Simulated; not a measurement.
# AlGaAs2: freezing in a mode, part 2 of 2

The task, for AlGaAs2: trace the energy along mode 6.

DFT PBEsol, scalar-relativistic, plane waves, PAW.

### Step 7. x = 0.030 Å

input.yaml

```yaml
crystal:
  lattice:
    - [2.0042694188, 1.1571654885, 6.5443087553]
    - [-2.0042694188, 1.1571654885, 6.5443087553]
    - [0.0, -2.314330977, 6.5443087553]
  atoms:
    - { symbol: Al, position: [1.0003141018, 1.0003141018, 1.0003141018] }
    - { symbol: Ga, position: [0.4995898367, 0.4995898367, 0.4995898367] }
    - { symbol: As, position: [0.126528946, 0.126528946, 0.126528946] }
    - { symbol: As, position: [0.6238774145, 0.6238774145, 0.6238774145] }
basis:
  ecutwfc: 420
kpoints:
  mp_grid: { grid: [12, 12, 12] }
hamiltonian:
  xc: pbesol
scf:
  occupations: { method: gaussian, width: 0.05 }
output:
  forces: true
  stress: true
  eigenvalues: true
  write_density: true
  write_potential: true
  elf: true
  volumetric_format: npy
```

Command:

```bash
> dft run input.yaml --threads 2 --pin off --max-ram 5120MiB --backend cpu --events-out ev --progress --plain --runs-dir out
```

What it wrote:

```text
Warning: RAYON_NUM_THREADS=2 ignored (pool sized by the plan → 2); use --threads N
basis.fft_grid_basis auto: the FFT boxes are laid along the combinations [[1, -1, 0], [0, 1, 0], [0, -1, 1]] of the cell's own vectors, 4.009, 6.941 and 4.009 Å long. The dense box has 27×48×27 points. Along the cell's own vectors, as sized, it would have 48×48×48, 3.16 times as many. Of the 6 symmetry operations that the crystal satisfies within crystal.symmetry.tolerance (time reversal apart; of a slab, those that keep its plane) the dense box along the cell's own vectors carries 6, and the one as laid loses 4 of those. basis.fft_grid_basis: typed keeps the cell's own vectors: state it where this run's energies or levels are differenced outside the engine with another run's, or held beside a run that keeps those vectors. Those combinations have planes normal to reciprocal vector 3, as the cell's own vectors have. Each planar average written beside output.write_density, output.write_potential has a row for each plane of the box: 27. The volumetric files lie along those combinations, not along the cell's own vectors: a cube or XSF file states them, and fields.json those of NumPy files.
Engine: dft, x86_64-unknown-linux-gnu
Pseudopotentials: kind: paw
Pseudopotential: Al, paw, valence charge 3, recommended cutoff 420 eV (normal), Al.paw
Pseudopotential: Ga, paw, valence charge 13, recommended cutoff 420 eV (normal), Ga.paw
Pseudopotential: As, paw, valence charge 15, recommended cutoff 420 eV (normal), As.paw
Functional definition: PBEsol
  exchange = pbesol_x
  correlation = pbesol_c
Crystal: 4 atoms, lattice volume = 91.068 Å³
Basis set: ecut = 420 eV, 1779 PW (Γ), FFT grids on a1−a2, a2, −a2+a3, exchange–correlation on 54×96×54 points (8 copies of the dense FFT grid, shifted against one another)
Bands: 28, of which v1, the nominal top of the filled ones, is band 23 counted from 1 (22 counted from 0)
Symmetry: 6 space group operations
Space group: R3m (ITA 160), of the structure as read, at distance tolerance 4.5e-5 Å
k-points: 189 of 1728 (time reversal used)
Non-local potential: Al, projectors of the file, l = 0: 2, l = 1: 2, l = 2: 1
Non-local potential: Ga, projectors of the file, l = 0: 2, l = 1: 2, l = 2: 3, l = 3: 1
Non-local potential: As, projectors of the file, l = 0: 2, l = 1: 2, l = 2: 3, l = 3: 1
PAW form: soft (Blöchl's): semilocal exchange-correlation on the pseudo side does not see the compensation charge
PAW frozen core: Al, regenerated for the run's functional, and the local potential with it (the file was generated under x = pbe(κ = 0.804, μ = 0.2195149727645171), c = pbe(β = 0.06672455060314922))
PAW frozen core: Ga, regenerated for the run's functional, and the local potential with it (the file was generated under x = pbe(κ = 0.804, μ = 0.2195149727645171), c = pbe(β = 0.06672455060314922))
PAW frozen core: As, regenerated for the run's functional, and the local potential with it (the file was generated under x = pbe(κ = 0.804, μ = 0.2195149727645171), c = pbe(β = 0.06672455060314922))
PAW one-centre angular grid: Al, 110 points (default); XC on 64 Gauss nodes
PAW one-centre angular grid: Ga, 590 points (default); XC on 64 Gauss nodes
PAW one-centre angular grid: As, 590 points (default); XC on 64 Gauss nodes
Initial density: superposition of atomic densities (neutral atoms: chi_scale 0, normalization atom), corrected by the library's trained network
Initial wavefunctions: pseudopotential atomic-orbital guess
Functional: x = pbesol(κ = 0.804, μ = 0.12345679012345678), c = pbesol(β = 0.046)
SCF iter   1: F=—  HF=-13895.286556 eV  |F-HF|=—  |Δ(HF+E_count)|=         —  Δρ=3.03e-3  dr2=1.53e-2  ethr=1.77e-3  ⟨swp⟩=6.2  Hψ=23117  notcnv=0
preconditioner: auto → Resta (q_TF=auto, 2.435 Å⁻¹)  ε∞=3.5  [insulator: Δε(μ)=0.707 eV  Ē_g=12.509 eV  σ=0.050 eV  W_gap=1.00  n_scr=28 (ndim 8)  ℏωp=19.8 eV  f_vac=0.038  D(μ)=0.00/eV (n_scr^D=0)  ε∞_Penn≈3.5]
SCF iter   2: F=—  HF=-13895.281358 eV  |F-HF|=—  |Δ(HF+E_count)|=   5.20e-3  Δρ=1.65e-3  dr2=4.09e-3  ethr=3.33e-5  ⟨swp⟩=2.2  Hψ=11171  notcnv=0  defer=39
SCF iter   3: F=—  HF=-13895.280810 eV  |F-HF|=—  |Δ(HF+E_count)|=   5.48e-4  Δρ=5.84e-4  dr2=4.49e-4  ethr=8.90e-6  ⟨swp⟩=2.0  Hψ=7552  notcnv=0  defer=39
SCF iter   4: F=—  HF=-13895.280783 eV  |F-HF|=—  |Δ(HF+E_count)|=   2.68e-5  Δρ=2.34e-4  dr2=7.51e-5  ethr=9.76e-7  ⟨swp⟩=2.0  Hψ=7560  notcnv=0  defer=39
SCF iter   5: F=—  HF=-13895.280772 eV  |F-HF|=—  |Δ(HF+E_count)|=   1.11e-5  Δρ=1.12e-4  dr2=1.02e-5  ethr=1.63e-7  ⟨swp⟩=2.0  Hψ=7564  notcnv=0  defer=42
SCF iter   6: F=—  HF=-13895.280784 eV  |F-HF|=—  |Δ(HF+E_count)|=   1.20e-5  Δρ=1.98e-5  dr2=3.55e-7  ethr=2.21e-8  ⟨swp⟩=2.0  Hψ=7566  notcnv=0  defer=46
SCF iter   7: F=-13895.280784 eV  HF=-13895.280784 eV  |F-HF|=1.89e-8  |Δ(HF+E_count)|=   3.97e-7  Δρ=5.60e-6  dr2=2.80e-8  ethr=2.17e-10  ⟨swp⟩=12.1  Hψ=46143  notcnv=0
SCF 1 converged in 7 iterations: F = -13895.280784 eV  dr2 = 2.80e-8
  Residual-converged pass: ⟨swp⟩=1.0  Hψ=6049  notcnv=0  max |occ|·‖R‖ = 6.9e-9 eV (tolerance 1.0e-8 eV)  dr2=2.80e-8  dr2_onsite=3.30e-8  max |Δocc| = 1.6e-34
SCF converged after 7 iterations
Free energy (F): -13895.280784 eV
Harris-Foulkes:  -13895.280784 eV  (|F-HF|=1.89e-8)
Internal energy: -13895.280784 eV  (E = F + TS)
E sigma→0 (E₀):  -13895.280784 eV
Fermi energy:    7.478049 eV
--- Per-component energies (eV) ---
  E_band       = -595.043128
  E_kinetic    = 345.790266
  E_local      = -6436.516111  (includes V_loc(G=0)·N_el)
  E_nonlocal   = -899.842339
  E_hartree    = 3297.627427
  E_xc         = -265.093332
  E_vxc        = -245.601931  (∫ρ·V_xc dr)
  E_paw        = -5991.080232  (= ΣΔE_a)
  E_vpaw       = 45.878648  (= ΣTr[D̂ρ^β])
  E_aug_tail   = -0.000131  (compensation charges beyond the density's cutoff)
  E_ewald      = -3948.981305
  E_core_change = 2.814974  (= ΣΔE_core)
  E_smearing   = -0.000000  (= −TS)
  E_closure    = -0.000000  (closes the sum)
  Σ components = -13895.280784   (vs F -13895.280784, Δ=0.00e0)
--- Forces (eV/Å), atoms counted from 1 ---
  atom   1  Al    -0.00000000    -0.00000000    -0.05685565
  atom   2  Ga     0.00000000    -0.00000000     0.11331349
  atom   3  As     0.00000000     0.00000000    -0.34716340
  atom   4  As     0.00000000    -0.00000000     0.29069213
  max |Σ_I F_I| component: 1.34e-5 eV/Å
--- Stress (GPa, compression-positive) ---
       -0.000540       0.000000      -0.000000
        0.000000      -0.000540      -0.000000
        0.000000      -0.000000      -0.048146
  P = ⅓ Tr σ = -0.0164 GPa (-0.164 kbar)
--- Band table (eV; the first three rows and the last of 189) ---
  k-point 0: bands = ["-27.8361", "-27.8361", "-27.8099", "-27.8091", "-27.8091", "-27.5805", "-27.5679", "-27.5679", "-27.5495", "-27.5495", "-7.5784", "-7.5241", "-7.5241", "-7.4551", "-7.4551", "-5.2330", "-3.5819", "1.0028", "6.1083", "6.1083", "7.0848", "7.0848", "7.1063", "7.8498", "8.9709", "11.0497", "11.0663", "11.0663"]
  k-point 1: bands = ["-27.8361", "-27.8360", "-27.8098", "-27.8091", "-27.8091", "-27.5805", "-27.5679", "-27.5679", "-27.5495", "-27.5494", "-7.5786", "-7.5261", "-7.5222", "-7.4561", "-7.4550", "-5.1633", "-3.5392", "1.0550", "5.4975", "6.0161", "6.2292", "6.9131", "6.9846", "8.6426", "9.4882", "10.9118", "11.3007", "11.3214"]
  k-point 2: bands = ["-27.8361", "-27.8358", "-27.8097", "-27.8092", "-27.8091", "-27.5804", "-27.5680", "-27.5679", "-27.5495", "-27.5492", "-7.5807", "-7.5299", "-7.5169", "-7.4588", "-7.4545", "-4.9587", "-3.4204", "1.1895", "4.4553", "5.0570", "5.7906", "6.5193", "6.6339", "9.4040", "10.0888", "10.6770", "11.6354", "11.9322"]
  k-point 188: bands = ["-27.8361", "-27.8361", "-27.8099", "-27.8091", "-27.8091", "-27.5805", "-27.5679", "-27.5679", "-27.5495", "-27.5495", "-7.5799", "-7.5242", "-7.5242", "-7.4550", "-7.4550", "-4.8140", "-4.3152", "3.0279", "3.6563", "6.4131", "6.4131", "6.6122", "6.6122", "8.5533", "9.4723", "11.7317", "11.7317", "11.8705"]
```

Wall time 15 s (2 threads of Intel Xeon 6975P-C (Granite Rapids), shared host); peak memory 0.68 GiB.

The maps below are laid out on this run's own conventional cell (a, b, c = 4.009, 4.009, 19.633 Å).

Density in a lattice plane of the grid's cell (edges 4.01 and 19.63 Å, at 0.000 of the third edge), which holds Al and Ga and As.

Ten even steps from ' ' (0.02 e/Å³) to '@' (43.03 e/Å³):
```
            
            
            
            
            
            
..          
..          
            
@@          
            
            
            
            
            
            
..          
..          
            
            
```
Columns run along the first of these edges and rows up along the second, over one cell in 6 and 20 even steps from the bottom left corner. Atoms in the plane (fractional): Al at (0.00, 0.00), Ga at (0.00, 0.50), As at (0.00, 0.13), As at (0.00, 0.62).

ELF in the same plane.

Ten even steps from '0' (0.01) to '9' (0.92):
```
257675
002320
003430
016861
003530
332223
378387
365156
441014
215551
236563
002320
015751
028982
003530
432223
366266
464146
971017
227672
```
Columns run along the first of these edges and rows up along the second, over one cell in 6 and 20 even steps from the bottom left corner. Atoms in the plane (fractional): Al at (0.00, 0.00), Ga at (0.00, 0.50), As at (0.00, 0.13), As at (0.00, 0.62).

Both are smooth fields of the valence electrons: close to the nuclei they are not physical.

The highest ELF values outside the cores: 0.92 on the Al–As line, 1.0 Å from Al; 0.78 on the As–Ga line, 1.1 Å from As.

### Step 8. Point x = 0.120 Å

input.yaml

```yaml
crystal:
  lattice:
    - [2.0042694188, 1.1571654885, 6.5443087553]
    - [-2.0042694188, 1.1571654885, 6.5443087553]
    - [0.0, -2.314330977, 6.5443087553]
  atoms:
    - { symbol: Al, position: [1.0019412697, 1.0019412697, 1.0019412697] }
    - { symbol: Ga, position: [0.497957282, 0.497957282, 0.497957282] }
    - { symbol: As, position: [0.1311130818, 0.1311130818, 0.1311130818] }
    - { symbol: As, position: [0.6202265625, 0.6202265625, 0.6202265625] }
basis:
  ecutwfc: 420
kpoints:
  mp_grid: { grid: [12, 12, 12] }
hamiltonian:
  xc: pbesol
scf:
  occupations: { method: gaussian, width: 0.05 }
output:
  forces: true
  stress: true
  eigenvalues: true
```

Command:

```bash
> dft run input.yaml --threads 2 --pin off --max-ram 5120MiB --backend cpu --events-out ev --progress --plain --runs-dir out
```

What it wrote, shortened:

```text
Warning: RAYON_NUM_THREADS=2 ignored (pool sized by the plan → 2); use --threads N
[...]
[... 5 set-up lines as earlier in the session ...]
[...]
Crystal: 4 atoms, lattice volume = 91.068 Å³
Basis set: ecut = 420 eV, 1779 PW (Γ), FFT grids on a1−a3, a2−a3, a3, exchange–correlation on 54×54×96 points (8 copies of the dense FFT grid, shifted against one another)
Bands: 28, of which v1, the nominal top of the filled ones, is band 23 counted from 1 (22 counted from 0)
[... 2 set-up lines as earlier in the session ...]
k-points: 189 of 1728 (time reversal used)
[...]
SCF iter   1: F=—  HF=-13895.145049 eV  |F-HF|=—  |Δ(HF+E_count)|=         —  Δρ=2.87e-3  dr2=1.30e-2  ethr=1.77e-3  ⟨swp⟩=6.1  Hψ=22961  notcnv=0
[...]
SCF iter   7: F=-13895.139707 eV  HF=-13895.139707 eV  |F-HF|=7.25e-9  |Δ(HF+E_count)|=   3.30e-7  Δρ=5.43e-6  dr2=2.78e-8  ethr=2.17e-10  ⟨swp⟩=5.6  Hψ=22941  notcnv=0
[...]
SCF converged after 7 iterations
Free energy (F): -13895.139707 eV
[...]
E sigma→0 (E₀):  -13895.139707 eV
Fermi energy:    7.442307 eV
[...]
--- Forces (eV/Å), atoms counted from 1 ---
  atom   1  Al     0.00000000     0.00000000    -0.29924817
  atom   2  Ga     0.00000000    -0.00000000     0.34550539
  atom   3  As    -0.00000000     0.00000000    -1.27101104
  atom   4  As    -0.00000000    -0.00000000     1.22473711
[...]
--- Stress (GPa, compression-positive) ---
        0.304643       0.000000       0.000000
        0.000000       0.304643      -0.000000
        0.000000      -0.000000      -0.183065
  P = ⅓ Tr σ = 0.1421 GPa (1.421 kbar)
--- Band table (eV; the first three rows and the last of 189) ---
[... band rows left out ...]
[...]
```

Run time: 11 s. Hardware: 2 threads of Intel Xeon 6975P-C (Granite Rapids), shared host; peak memory 0.66 GiB.

### Step 9. At x = -0.090 Å

input.yaml

```yaml
crystal:
  lattice:
    - [2.0042694188, 1.1571654885, 6.5443087553]
    - [-2.0042694188, 1.1571654885, 6.5443087553]
    - [0.0, -2.314330977, 6.5443087553]
  atoms:
    - { symbol: Al, position: [0.9981445446, 0.9981445446, 0.9981445446] }
    - { symbol: Ga, position: [0.5017665763, 0.5017665763, 0.5017665763] }
    - { symbol: As, position: [0.1204167649, 0.1204167649, 0.1204167649] }
    - { symbol: As, position: [0.628745217, 0.628745217, 0.628745217] }
basis:
  ecutwfc: 420
kpoints:
  mp_grid: { grid: [12, 12, 12] }
hamiltonian:
  xc: pbesol
scf:
  occupations: { method: gaussian, width: 0.05 }
output:
  forces: true
  stress: true
  eigenvalues: true
```

Command:

```bash
> dft run input.yaml --threads 2 --pin off --max-ram 5120MiB --backend cpu --events-out ev --progress --plain --runs-dir out
```

What it wrote, shortened:

```text
[...]
SCF converged after 7 iterations
Free energy (F): -13895.205462 eV
[...]
E sigma→0 (E₀):  -13895.205462 eV
Fermi energy:    7.636060 eV
[...]
--- Forces (eV/Å), atoms counted from 1 ---
  atom   1  Al     0.00000000    -0.00000000     0.05069012
  atom   2  Ga     0.00000000     0.00000000    -0.39412823
  atom   3  As     0.00000000    -0.00000000     1.11777225
  atom   4  As     0.00000000     0.00000000    -0.77434444
[...]
--- Stress (GPa, compression-positive) ---
        0.164289       0.000000       0.000000
        0.000000       0.164289      -0.000000
        0.000000      -0.000000       0.127811
  P = ⅓ Tr σ = 0.1521 GPa (1.521 kbar)
--- Band table (eV; the first three rows and the last of 189) ---
  k-point 0: bands = ["-27.7861", "-27.7735", "-27.7735", "-27.7563", "-27.7563", "-27.6428", "-27.6428", "-27.6296", "-27.6251", "-27.6251", "-7.3923", "-7.3510", "-7.3510", "-7.2963", "-7.2963", "-5.1977", "-3.6082", "0.9114", "5.9472", "5.9472", "6.9338", "7.2116", "7.2116", "8.0584", [...]
[...]
```

Run time: 10 s. Hardware: 2 threads of Intel Xeon 6975P-C (Granite Rapids), shared host; peak memory 0.66 GiB.

### Step 10. x = 0.060 Å

input.yaml

```yaml
crystal:
  lattice:
    - [2.0042694188, 1.1571654885, 6.5443087553]
    - [-2.0042694188, 1.1571654885, 6.5443087553]
    - [0.0, -2.314330977, 6.5443087553]
  atoms:
    - { symbol: Al, position: [1.0008564911, 1.0008564911, 1.0008564911] }
    - { symbol: Ga, position: [0.4990456518, 0.4990456518, 0.4990456518] }
    - { symbol: As, position: [0.1280569912, 0.1280569912, 0.1280569912] }
    - { symbol: As, position: [0.6226604638, 0.6226604638, 0.6226604638] }
basis:
  ecutwfc: 420
kpoints:
  mp_grid: { grid: [12, 12, 12] }
hamiltonian:
  xc: pbesol
scf:
  occupations: { method: gaussian, width: 0.05 }
output:
  forces: true
  stress: true
  eigenvalues: true
```

Command:

```bash
> dft run input.yaml --threads 2 --pin off --max-ram 5120MiB --backend cpu --events-out ev --progress --plain --runs-dir out
```

What it wrote, shortened:

```text
Warning: RAYON_NUM_THREADS=2 ignored (pool sized by the plan → 2); use --threads N
[...]
[... 5 set-up lines as earlier in the session ...]
[...]
Crystal: 4 atoms, lattice volume = 91.068 Å³
Basis set: ecut = 420 eV, 1779 PW (Γ), FFT grids on a1−a3, a2−a3, a3, exchange–correlation on 54×54×96 points (8 copies of the dense FFT grid, shifted against one another)
Bands: 28, of which v1, the nominal top of the filled ones, is band 23 counted from 1 (22 counted from 0)
[... 2 set-up lines as earlier in the session ...]
k-points: 189 of 1728 (time reversal used)
[...]
SCF iter   1: F=—  HF=-13895.257842 eV  |F-HF|=—  |Δ(HF+E_count)|=         —  Δρ=2.99e-3  dr2=1.45e-2  ethr=1.77e-3  ⟨swp⟩=6.2  Hψ=23128  notcnv=0
[...]
SCF iter   7: F=-13895.252211 eV  HF=-13895.252211 eV  |F-HF|=1.17e-8  |Δ(HF+E_count)|=   3.66e-7  Δρ=5.39e-6  dr2=2.72e-8  ethr=2.17e-10  ⟨swp⟩=5.6  Hψ=22488  notcnv=0
[...]
SCF converged after 7 iterations
Free energy (F): -13895.252211 eV
[...]
E sigma→0 (E₀):  -13895.252211 eV
Fermi energy:    7.462961 eV
[...]
--- Forces (eV/Å), atoms counted from 1 ---
  atom   1  Al     0.00000000    -0.00000000    -0.12481216
  atom   2  Ga     0.00000000    -0.00000000     0.20866489
  atom   3  As     0.00000000     0.00000000    -0.67484161
  atom   4  As    -0.00000000    -0.00000000     0.59097338
[...]
--- Stress (GPa, compression-positive) ---
        0.060610       0.000000       0.000000
        0.000000       0.060610      -0.000000
        0.000000      -0.000000      -0.090146
  P = ⅓ Tr σ = 0.0104 GPa (0.104 kbar)
--- Band table (eV; the first three rows and the last of 189) ---
[... band rows left out ...]
[...]
```

It took 10 s on 2 threads of Intel Xeon 6975P-C (Granite Rapids), shared host; peak memory 0.66 GiB.

### Step 11. Point x = -0.030 Å

input.yaml

```yaml
crystal:
  lattice:
    - [2.0042694188, 1.1571654885, 6.5443087553]
    - [-2.0042694188, 1.1571654885, 6.5443087553]
    - [0.0, -2.314330977, 6.5443087553]
  atoms:
    - { symbol: Al, position: [0.9992293232, 0.9992293232, 0.9992293232] }
    - { symbol: Ga, position: [0.5006782065, 0.5006782065, 0.5006782065] }
    - { symbol: As, position: [0.1234728554, 0.1234728554, 0.1234728554] }
    - { symbol: As, position: [0.6263113157, 0.6263113157, 0.6263113157] }
basis:
  ecutwfc: 420
kpoints:
  mp_grid: { grid: [12, 12, 12] }
hamiltonian:
  xc: pbesol
scf:
  occupations: { method: gaussian, width: 0.05 }
output:
  forces: true
  stress: true
  eigenvalues: true
```

Command:

```bash
> dft run input.yaml --threads 2 --pin off --max-ram 5120MiB --backend cpu --events-out ev --progress --plain --runs-dir out
```

What it wrote, shortened:

```text
[...]
SCF converged after 7 iterations
Free energy (F): -13895.281179 eV
[...]
E sigma→0 (E₀):  -13895.281179 eV
Fermi energy:    7.543498 eV
[...]
--- Forces (eV/Å), atoms counted from 1 ---
  atom   1  Al     0.00000000    -0.00000000     0.03276670
  atom   2  Ga     0.00000000     0.00000000    -0.11976215
  atom   3  As    -0.00000000    -0.00000000     0.35804671
  atom   4  As     0.00000000     0.00000000    -0.27106455
[...]
--- Stress (GPa, compression-positive) ---
        0.000007       0.000000       0.000000
        0.000000       0.000007      -0.000000
        0.000000      -0.000000       0.032643
  P = ⅓ Tr σ = 0.0109 GPa (0.109 kbar)
--- Band table (eV; the first three rows and the last of 189) ---
  k-point 0: bands = ["-27.7374", "-27.7374", "-27.7172", "-27.7149", "-27.7149", "-27.6823", "-27.6701", "-27.6701", "-27.6526", "-27.6526", "-7.4786", "-7.4312", "-7.4312", "-7.3697", "-7.3697", "-5.1973", "-3.6143", "0.9579", "6.0572", "6.0572", "7.0278", "7.1189", "7.1189", "7.9661", [...]
[...]
```

It took 10 s on 2 threads of Intel Xeon 6975P-C (Granite Rapids), shared host; peak memory 0.65 GiB.

### Step 12. Point x = 0.105 Å

input.yaml

```yaml
crystal:
  lattice:
    - [2.0042694188, 1.1571654885, 6.5443087553]
    - [-2.0042694188, 1.1571654885, 6.5443087553]
    - [0.0, -2.314330977, 6.5443087553]
  atoms:
    - { symbol: Al, position: [1.0016700751, 1.0016700751, 1.0016700751] }
    - { symbol: Ga, position: [0.4982293745, 0.4982293745, 0.4982293745] }
    - { symbol: As, position: [0.1303490591, 0.1303490591, 0.1303490591] }
    - { symbol: As, position: [0.6208350379, 0.6208350379, 0.6208350379] }
basis:
  ecutwfc: 420
kpoints:
  mp_grid: { grid: [12, 12, 12] }
hamiltonian:
  xc: pbesol
scf:
  occupations: { method: gaussian, width: 0.05 }
output:
  forces: true
  stress: true
  eigenvalues: true
```

Command:

```bash
> dft run input.yaml --threads 2 --pin off --max-ram 5120MiB --backend cpu --events-out ev --progress --plain --runs-dir out
```

What it wrote, shortened:

```text
[...]
SCF converged after 7 iterations
Free energy (F): -13895.174622 eV
[...]
E sigma→0 (E₀):  -13895.174622 eV
Fermi energy:    7.437890 eV
[...]
--- Forces (eV/Å), atoms counted from 1 ---
  atom   1  Al     0.00000000     0.00000000    -0.25132718
  atom   2  Ga     0.00000000    -0.00000000     0.31873914
  atom   3  As     0.00000000     0.00000000    -1.12993607
  atom   4  As    -0.00000000    -0.00000000     1.06250662
[...]
--- Stress (GPa, compression-positive) ---
        0.228538       0.000000       0.000000
        0.000000       0.228538      -0.000000
        0.000000      -0.000000      -0.158727
  P = ⅓ Tr σ = 0.0994 GPa (0.994 kbar)
--- Band table (eV; the first three rows and the last of 189) ---
  k-point 0: bands = ["-27.9615", "-27.9615", "-27.9295", "-27.9295", "-27.9293", "-27.4599", "-27.4458", "-27.4458", "-27.4253", "-27.4253", "-7.7175", "-7.6539", "-7.6539", "-7.5741", "-7.5741", "-5.3206", "-3.4945", "1.0555", "6.0657", "6.0657", "7.1481", "7.1491", "7.1491", "7.7222", [...]
[...]
```

It took 10 s on 2 threads of Intel Xeon 6975P-C (Granite Rapids), shared host; peak memory 0.67 GiB.

### Step 13. All points together

All points in order; energies are free energies above the reference cell:

| x (Å) | ΔE (meV/cell) | force along the mode (eV/Å) | pressure (GPa) | gap on the mesh (eV) |
| --- | --- | --- | --- | --- |
| -0.120 | 151.2 | 2.515 | 0.3 | 0.81 |
| -0.090 | 85.0 | 1.893 | 0.2 | 0.85 |
| -0.060 | 37.7 | 1.263 | 0.1 | 0.86 |
| -0.030 | 9.3 | 0.628 | 0.0 | 0.85 |
| 0.000 | 0.0 | -0.007 | 0.0 | 0.82 |
| 0.030 | 9.7 | -0.639 | 0.0 | 0.74 |
| 0.060 | 38.3 | -1.264 | 0.0 | 0.66 |
| 0.090 | 85.4 | -1.878 | 0.1 | 0.59 |
| 0.105 | 115.9 | -2.179 | 0.1 | 0.57 |
| 0.120 | 150.8 | -2.476 | 0.1 | 0.53 |

### Step 14. Summary of results

The summary covers parts 1 to 2.

| quantity | value |
| --- | --- |
| harmonic wavenumber of the mode | 207 cm⁻¹ |
| the same from the force at an amplitude of 0.030 Å | 207 cm⁻¹ |

What this shows: The force at the smallest amplitude gives 207 cm⁻¹ against 207 cm⁻¹ from the phonon run, so the curve is close to a parabola there. The undisturbed cell stays the lowest of the sampled points. The gap on the mesh stays between 0.53 and 0.86 eV.
